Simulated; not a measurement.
# TiBr: a trial structure relaxed, part 3 of 3

The task: take a trial cell of TiBr to zero force and stress.

DFT PBE, scalar-relativistic, plane waves, PAW. The steps go on from the part before.

## Step 4: A further run, with the input changed

The input, input.yaml:

```yaml
crystal:
  lattice:
    - [0.0, 2.7199455718, 2.7199455718]
    - [2.7199455718, 0.0, 2.7199455718]
    - [2.7199455718, 2.7199455718, 0.0]
  atoms:
    - { symbol: Ti, position: [0.0, 0.0, 0.0], spin: 1.01 }
    - { symbol: Br, position: [0.5, 0.5, 0.5] }
basis:
  ecutwfc: 420
kpoints:
  mp_grid: { grid: [18, 18, 18] }
hamiltonian:
  xc: pbe
scf:
  occupations: { method: gaussian, width: 0.1 }
  max_iter: 75
output:
  forces: true
  eigenvalues: true
  stress: true
magnetization:
  spin_polarized: true
  initial_magnetization: 1
```

On the command line:

```
dft run input.yaml --threads 1 --pin off --max-ram 2560MiB --backend cpu --events-out ev --progress --plain --runs-dir out
```

The program printed, shortened:

```text
Warning: RAYON_NUM_THREADS=1 ignored (pool sized by the plan → 1); use --threads N
[...]
Pseudopotentials: kind: paw
Pseudopotential: Ti, paw, valence charge 12, recommended cutoff 420 eV (normal), Ti.paw
Pseudopotential: Br, paw, valence charge 7, recommended cutoff 420 eV (normal), Br.paw
Functional definition: PBE
[...]
Crystal: 2 atoms, lattice volume = 40.245 Å³
[...]
  atom   2  Br     0.00000000    -0.00000000     0.00000000
[...]
--- Stress (GPa, compression-positive) ---
       -0.030658       0.000000      -0.000000
        0.000000      -0.030658      -0.000000
       -0.000000       0.000000      -0.030658
  P = ⅓ Tr σ = -0.0307 GPa (-0.307 kbar)
--- Band table (eV; the first three rows and the last of 390) ---
  k-point 0 ↑: bands = ["-45.7903", "-22.1345", "-22.1345", "-22.1345", "-7.0285", "6.6535", "6.6535", "6.6535", "10.7462", "10.7462", "10.7462", "11.1838", "11.1838", "11.1921", "19.3644"]
[...]
```

It took 52 s on 1 thread of Arm Neoverse V2, shared host; peak memory 0.8 GiB.

## Step 5: Can this result be trusted?

The program finished normally. Convergence says nothing about whether the input makes sense.

In the input, magnetization.initial_magnetization is 1. A typed moment is only a start; here the run ends at the energy of the run without it (within 1 meV an atom), so the result stands.

No remedy is needed.

| run | ending | energy change | pressure (GPa) | gap (eV) | abs. moment (μB) | force (eV/Å) | cycles | time |
| --- | --- | --- | --- | --- | --- | --- | --- | --- |
| step 3 | converged | 0 | 0.0 | 0.00 | 1.67 | 0.00 | - | 70 s |
| altered | converged | 0.0 meV/atom | 0.0 | 0.00 | 1.67 | 0.00 | 11 | 52 s |

The changed input (spin start) leaves the energy the same to the digits printed.

## Step 6: Results

This closing draws on all 3 parts. Changes of volume or cell count from the first structure of part 1.

| quantity | value |
| --- | --- |
| symmetry at the end (tolerance 0.05 Å) | space group Fm-3m (No. 225) |
| conventional cell | a = 5.440 Å, b = 5.440 Å, c = 5.440 Å, α = 90.00°, β = 90.00°, γ = 90.00° |
| volume | 20.12 Å³/atom |
| energy over the elements | +0.18 eV/atom |
| gap on the mesh | none (metal) |
| total moment | 1.67 μB/cell |

What this shows: The space group Fm-3m (No. 225) is kept, and the volume per atom grows by 2.4 % from the first guess. The formation energy is positive, so the separate elements lie lower. No finished test with a distortion of lower symmetry is shown, so the end may be a saddle point. Other magnetic orders were not searched.
